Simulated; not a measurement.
# BiSb: band gap under strain, part 2 of 2

Plane waves, PAW. Earlier steps stand in the parts before.

## 8. -0.6 % strain along z alone: PBE

Space group R3m (No. 160), trigonal; a = 4.436 Å, c = 11.695 Å in the conventional setting, 33.22 Å³ an atom. Near Sb stand 3 Bi at 2.99 Å; near Bi stand 3 Sb at 2.99 Å.

Input file input.yaml:

```yaml
crystal:
  lattice:
    - [2.218016995, 1.2805727092, 3.8982356268]
    - [-2.218016995, 1.2805727092, 3.8982356268]
    - [0.0, -2.5611454183, 3.8982356268]
  atoms:
    - { symbol: Sb, position: [0.7674044849, 0.7674044849, 0.7674044849] }
    - { symbol: Bi, position: [0.2325941651, 0.2325941651, 0.2325941651] }
kpoints:
  mp_grid: { grid: [8, 8, 8] }
  band_path:
    path:
      - [0.0, 0.0, 0.0]
      - [-0.5, -0.5, -0.5]
      - [-0.5, -0.2377763215, -0.7622236785]
      - [-0.2377763215, 0.2377763215, -0.5]
      - [0.0, 0.0, -0.5]
      - [0.0, 0.3688881607, -0.3688881607]
      - [-0.3688881607, 0.0, -0.6311118393]
      - [-0.5, 0.0, -0.5]
      - [-0.5, -0.4475552643, -0.5524447357]
      - [0.203125, 0.234375, 0.375]
      - [-0.009115, 0.00651, -0.498698]
    npoints: 1
hamiltonian:
  xc: pbe
scf:
  occupations: { method: fermi_dirac, width: 0.02 }
  n_extra_bands: 4
output:
  forces: true
  stress: true
  eigenvalues: true
```

Run with:

```console
$ dft run input.yaml --threads 4 --pin off --max-ram 4608MiB --backend cpu --events-out ev --progress --plain --runs-dir out
```

The log of the run:

```text
Warning: RAYON_NUM_THREADS=4 ignored (pool sized by the plan → 4); use --threads N
scf.n_extra_bands = 4 over 15 filled bands (N_el = 30.0): the run solves 19 bands
Engine: dft, x86_64-unknown-linux-gnu
Pseudopotentials: kind: paw
Pseudopotential: Sb, paw, valence charge 15, recommended cutoff 420 eV (normal), Sb.paw
Pseudopotential: Bi, paw, valence charge 15, recommended cutoff 420 eV (normal), Bi.paw
Functional definition: PBE
  parameter kappa = 0.804
  parameter beta = 0.06672455060314922
  exchange = pbe_x(kappa = kappa, mu = beta*pi^2/3)
  correlation = pbe_c(beta = beta)
Crystal: 2 atoms, lattice volume = 66.434 Å³
Basis set: ecut = 420 eV, 1309 PW (Γ), exchange–correlation on 64×64×64 points (8 copies of the dense FFT grid, shifted against one another)
Bands: 19, of which v1, the nominal top of the filled ones, is band 15 counted from 1 (14 counted from 0)
Symmetry: 6 space group operations
Space group: R3m (ITA 160), of the structure as read, at distance tolerance 4.1e-5 Å
k-points: 65 of 512 (time reversal used)
Non-local potential: Sb, projectors of the file, l = 0: 2, l = 1: 2, l = 2: 2, l = 3: 2
Non-local potential: Bi, projectors of the file, l = 0: 2, l = 1: 2, l = 2: 2, l = 3: 2
PAW form: soft (Blöchl's): semilocal exchange-correlation on the pseudo side does not see the compensation charge
PAW one-centre angular grid: Sb, 590 points (default); XC on 64 Gauss nodes
PAW one-centre angular grid: Bi, 590 points (default); XC on 64 Gauss nodes
Initial density: superposition of atomic densities (neutral atoms: chi_scale 0, normalization atom), corrected by the library's trained network
Initial wavefunctions: pseudopotential atomic-orbital guess
Functional: x = pbe(κ = 0.804, μ = 0.2195149727645171), c = pbe(β = 0.06672455060314922)
SCF iter   1: F=—  HF=-18881.048401 eV  |F-HF|=—  |Δ(HF+E_count)|=         —  Δρ=1.38e-3  dr2=1.42e-3  ethr=1.77e-3  ⟨swp⟩=6.6  Hψ=6574  notcnv=0
preconditioner: auto → none  [insulator: Δε(μ)=0.069 eV  Ē_g=8.731 eV  σ=0.020 eV  W_gap=0.66  n_scr=14 (ndim 8)  ℏωp=14.4 eV  f_vac=0.003  D(μ)=0.25/eV (n_scr^D=0)  ε∞_Penn≈3.7]
SCF iter   2: F=—  HF=-18881.046577 eV  |F-HF|=—  |Δ(HF+E_count)|=   1.82e-3  Δρ=6.73e-4  dr2=2.31e-4  ethr=4.74e-6  ⟨swp⟩=2.4  Hψ=3031  notcnv=0
SCF iter   3: F=—  HF=-18881.046611 eV  |F-HF|=—  |Δ(HF+E_count)|=   3.39e-5  Δρ=3.12e-4  dr2=4.09e-5  ethr=7.69e-7  ⟨swp⟩=2.1  Hψ=1927  notcnv=0
SCF iter   4: F=—  HF=-18881.046639 eV  |F-HF|=—  |Δ(HF+E_count)|=   2.79e-5  Δρ=1.08e-4  dr2=5.65e-6  ethr=1.36e-7  ⟨swp⟩=2.5  Hψ=1865  notcnv=0
SCF iter   5: F=—  HF=-18881.046643 eV  |F-HF|=—  |Δ(HF+E_count)|=   3.59e-6  Δρ=3.00e-5  dr2=4.74e-7  ethr=1.88e-8  ⟨swp⟩=3.0  Hψ=2197  notcnv=0
SCF iter   6: F=-18881.046643 eV  HF=-18881.046643 eV  |F-HF|=2.22e-9  |Δ(HF+E_count)|=   1.27e-7  Δρ=3.71e-6  dr2=9.01e-9  ethr=3.33e-10  ⟨swp⟩=6.1  Hψ=6336  notcnv=0
SCF 1 converged in 6 iterations: F = -18881.046643 eV  dr2 = 9.01e-9
NSCF: frozen V_eff on 11 k-points
SCF converged after 6 iterations
Free energy (F): -18881.046643 eV
Harris-Foulkes:  -18881.046643 eV  (|F-HF|=2.22e-9)
Internal energy: -18881.046298 eV  (E = F + TS)
E sigma→0 (E₀):  -18881.046471 eV
Entropy (-TS):   -0.000345 eV (-0.172 meV/atom)
Fermi energy:    9.580241 eV
--- Per-component energies (eV) ---
  E_band       = -284.110475
  E_kinetic    = 509.235601
  E_local      = -3191.526715  (includes V_loc(G=0)·N_el)
  E_nonlocal   = 922.141104
  E_hartree    = 1248.545423
  E_xc         = -289.694999
  E_vxc        = -240.437717  (∫ρ·V_xc dr)
  E_paw        = -15238.558798  (= ΣΔE_a)
  E_vpaw       = -780.615104  (= ΣTr[D̂ρ^β])
  E_aug_tail   = -0.000431  (compensation charges beyond the density's cutoff)
  E_ewald      = -2841.187482
  E_smearing   = -0.000345  (= −TS)
  E_closure    = -0.000000  (closes the sum)
  Σ components = -18881.046643   (vs F -18881.046643, Δ=0.00e0)
--- Forces (eV/Å), atoms counted from 1 ---
  atom   1  Sb    -0.00000000    -0.00000000    -0.21298760
  atom   2  Bi     0.00000000     0.00000000     0.21297846
  max |Σ_I F_I| component: 9.14e-6 eV/Å
--- Stress (GPa, compression-positive) ---
        2.031530       0.000000      -0.000000
        0.000000       2.031530      -0.000000
       -0.000000      -0.000000       1.746942
  P = ⅓ Tr σ = 1.9367 GPa (19.367 kbar)
--- Band table (eV; the first three rows and the last of 65) ---
  k-point 0: bands = ["-19.3017", "-19.3017", "-19.2817", "-19.2817", "-19.2713", "-13.3226", "-13.3226", "-13.3096", "-13.3092", "-13.3092", "-3.2357", "3.5337", "7.9184", "8.2055", "8.2055", "11.8655", "12.4647", "12.4647", "15.1954"]
  k-point 1: bands = ["-19.3014", "-19.3011", "-19.2816", "-19.2816", "-19.2710", "-13.3244", "-13.3222", "-13.3096", "-13.3092", "-13.3082", "-3.0856", "3.0853", "7.9701", "8.1720", "8.2682", "11.6787", "12.0014", "12.1258", "14.5724"]
  k-point 2: bands = ["-19.3009", "-19.2997", "-19.2812", "-19.2812", "-19.2702", "-13.3287", "-13.3223", "-13.3100", "-13.3082", "-13.3052", "-2.6490", "2.0361", "7.9630", "8.1119", "8.5458", "10.8248", "11.2737", "11.4035", "14.7740"]
  k-point 64: bands = ["-19.3009", "-19.3009", "-19.2796", "-19.2796", "-19.2704", "-13.3294", "-13.3294", "-13.3076", "-13.3049", "-13.3049", "-2.0846", "0.6332", "8.7201", "8.7201", "8.8726", "10.1795", "10.1795", "10.6787", "16.5455"]
```

Wall time 4.2 s (4 threads of Intel Xeon at 2.70GHz, shared host); peak memory 0.47 GiB.

At the PBE level the bands overlap by 0.04 eV: a metal or semimetal.

Near the gap, in eV above the top of the last filled band v; c is the band after it:

| point | v−1 | v | c | c+1 |
| --- | --- | --- | --- | --- |
| Γ | -1.43 | -1.43 | 2.23 | 2.83 |
| T | -0.92 | -0.77 | 0.54 | 0.54 |
| H_2 | -4.26 | -0.62 | 0.84 | 4.76 |
| H_0 | -4.26 | -0.62 | 0.84 | 4.76 |
| L | -1.56 | -0.42 | -0.04 | 0.43 |
| S_0 | -2.73 | -2.62 | 2.83 | 3.12 |

## 9. -0.6 % strain along z alone: r2SCAN

Edit input.yaml of step 8 so:

```diff
@@ -25,3 +25,3 @@
 hamiltonian:
-  xc: pbe
+  xc: r2scan
 scf:
```

Run with:

```console
$ dft run input.yaml --threads 4 --pin off --max-ram 4608MiB --backend cpu --events-out ev --progress --plain --runs-dir out
```

The log of the run, cut to the lines that bear on the results:

```text
Warning: RAYON_NUM_THREADS=4 ignored (pool sized by the plan → 4); use --threads N
scf.n_extra_bands = 4 over 15 filled bands (N_el = 30.0): the run solves 19 bands
[...]
[... 4 set-up lines as earlier in the session ...]
[...]
Crystal: 2 atoms, lattice volume = 66.434 Å³
Basis set: ecut = 500 eV, 1659 PW (Γ), exchange–correlation on 144×144×144 points (64 copies of the dense FFT grid, shifted against one another)
Bands: 19, of which v1, the nominal top of the filled ones, is band 15 counted from 1 (14 counted from 0)
[... 2 set-up lines as earlier in the session ...]
k-points: 65 of 512 (time reversal used)
[...]
SCF iter   7: F=-18910.205974 eV  HF=-18910.205974 eV  |F-HF|=9.85e-9  |Δ(HF+E_count)|=   7.56e-8  Δρ=5.08e-6  dr2=9.12e-9  dr2_τ=3.46e-10  ethr=3.33e-10  ⟨swp⟩=5.1  Hψ=4434  notcnv=0
[...]
NSCF: frozen V_eff on 11 k-points
SCF converged after 7 iterations
Free energy (F): -18910.205974 eV
[...]
E sigma→0 (E₀):  -18910.205877 eV
Entropy (-TS):   -0.000195 eV (-0.097 meV/atom)
Fermi energy:    9.567359 eV
[...]
--- Forces (eV/Å), atoms counted from 1 ---
  atom   1  Sb    -0.00000000    -0.00000000    -0.04255852
  atom   2  Bi     0.00000000     0.00000000     0.04246385
[...]
--- Stress (GPa, compression-positive) ---
        0.996177       0.000000      -0.000000
        0.000000       0.996177       0.000000
        0.000000       0.000000       1.149066
  P = ⅓ Tr σ = 1.0471 GPa (10.471 kbar)
--- Band table (eV; the first three rows and the last of 65) ---
  k-point 0: bands = ["-20.1856", "-20.1856", "-20.1598", "-20.1598", "-20.1462", "-14.2253", "-14.2253", "-14.2084", "-14.2084", "-14.2077", "-3.8921", "3.3805", "7.6820", "7.9580", "7.9580", "11.8934", "12.5059", "12.5059", "15.5123"]
[...]
```

Wall time 9.4 s (4 threads of Intel Xeon at 2.70GHz, shared host); peak memory 0.66 GiB.

The r2SCAN gap is 0.04 eV and indirect ((0.20, 0.23, 0.38) to L), with 0.40 eV as the least direct one.

Stress along x, y, z: 1.00, 1.00, 1.15 GPa (compression positive).

## 10. -0.6 % strain along z alone: HSE06

Edit input.yaml of step 9 so:

```diff
@@ -9,3 +9,3 @@
 kpoints:
-  mp_grid: { grid: [8, 8, 8] }
+  mp_grid: { grid: [6, 6, 6] }
   band_path:
@@ -25,3 +25,3 @@
 hamiltonian:
-  xc: r2scan
+  xc: hse06
 scf:
```

Run with:

```console
$ dft run input.yaml --threads 4 --pin off --max-ram 4608MiB --backend cpu --events-out ev --progress --plain --runs-dir out
```

The log of the run, cut to the lines that bear on the results:

```text
Warning: output.stress: scf.convergence.dr2_threshold = 1e-7 eV (the SCF's general default) is looser than the 2e-10 eV advised for a printed stress (1e-10 eV for each atom of the cell: 2). What an SCF threshold leaves in a stress goes as its square root, and in the free energy as the [...]
Warning: output.stress: scf.exx.energy_threshold = 1e-6 eV is looser than the 2e-8 eV advised for a stress under a hybrid functional (1e-8 eV for each atom of the cell: 2). Every SCF of the exchange loop can meet its threshold on dr2 while the loop round them stops early: no threshold on [...]
Warning: RAYON_NUM_THREADS=4 ignored (pool sized by the plan → 4); use --threads N
scf.n_extra_bands = 4 over 15 filled bands (N_el = 30.0): the run solves 19 bands
[...]
[... 4 set-up lines as earlier in the session ...]
[...]
Crystal: 2 atoms, lattice volume = 66.434 Å³
Basis set: ecut = 420 eV, 1309 PW (Γ), exchange–correlation on 64×64×64 points (8 copies of the dense FFT grid, shifted against one another)
[...]
hybrid outer 2: dexx = +7.423e-7 eV, tail = 7.62e-9 eV, Δε = 1.45e-3 eV (about 3.32e-5 eV left of the loop's levels), ΔF = 7.09e-3 eV/Å (tail 8.41e-4)
NSCF: frozen V_eff on 11 k-points
hybrid SCF converged: 2 outer / 13 inner (+7 warm-up), last move |dexx| = 7.42e-7 eV, tail = 7.62e-9 eV
Stability not checked: this state was not tested for a lower state beside it, because the functional holds exact exchange (a hybrid, or Hartree-Fock), whose exchange loop this test does not read (fock_operator; see scf.lower_state_search)
Free energy (F): -18889.070638 eV
Frozen-core exchange: fock
[...]
E sigma→0 (E₀):  -18889.070611 eV
Entropy (-TS):   -0.000054 eV (-0.027 meV/atom)
Fermi energy:    9.482665 eV
[...]
--- Forces (eV/Å), atoms counted from 1 ---
  atom   1  Sb    -0.00000000     0.00000000     0.09004220
  atom   2  Bi     0.00000000    -0.00000000    -0.09012479
[...]
--- Stress (GPa, compression-positive) ---
        0.076598       0.000000       0.000000
        0.000000       0.076598       0.000000
       -0.000000       0.000000       0.438303
  P = ⅓ Tr σ = 0.1972 GPa (1.972 kbar)
--- Band table (eV; the first three rows and the last of 32) ---
  k-point 0: bands = ["-21.9521", "-21.9521", "-21.9251", "-21.9251", "-21.9105", "-15.5832", "-15.5832", "-15.5615", "-15.5615", "-15.5611", "-4.7648", "2.9616", "7.4874", "7.8124", "7.8124", "12.0909", "12.7714", "12.7714", "15.5402"]
[...]
```

It took 2.7 min on 4 threads of Intel Xeon at 2.70GHz, shared host; peak memory 2.3 GiB.

HSE06 gives an indirect gap of 0.07 eV, from (0.20, 0.23, 0.38) to L; the least direct gap is 0.47 eV.

## 11. Gaps side by side

What follows sums up all 2 parts. Changes of volume or cell count from the first structure of part 1.

Least gap in eV (negative: overlap), with the change from the unstrained cell in brackets:

| state | volume change (%) | PBE | r2SCAN | HSE06 |
| --- | --- | --- | --- | --- |
| no strain | +0.0 | -0.04 | 0.04 | 0.06 |
| +2.3 % biaxial strain in x and y, free along z | +1.9 | 0.02 (+0.06) | 0.11 (+0.07) | 0.14 (+0.08) |
| -0.6 % strain along z alone | -0.6 | -0.04 (+0.00) | 0.04 (+0.00) | 0.07 (+0.01) |

With HSE06, of the states in the table +2.3 % biaxial strain in x and y, free along z shifts the gap most, by +0.075 eV. PBE and HSE06 differ by 0.11 eV on the unstrained gap, and by at most 0.01 eV on its change. Spin-orbit coupling is left out of the table, though the cell holds Bi (Z = 83); in an element this heavy it can shift bands and gaps by tenths of an eV.
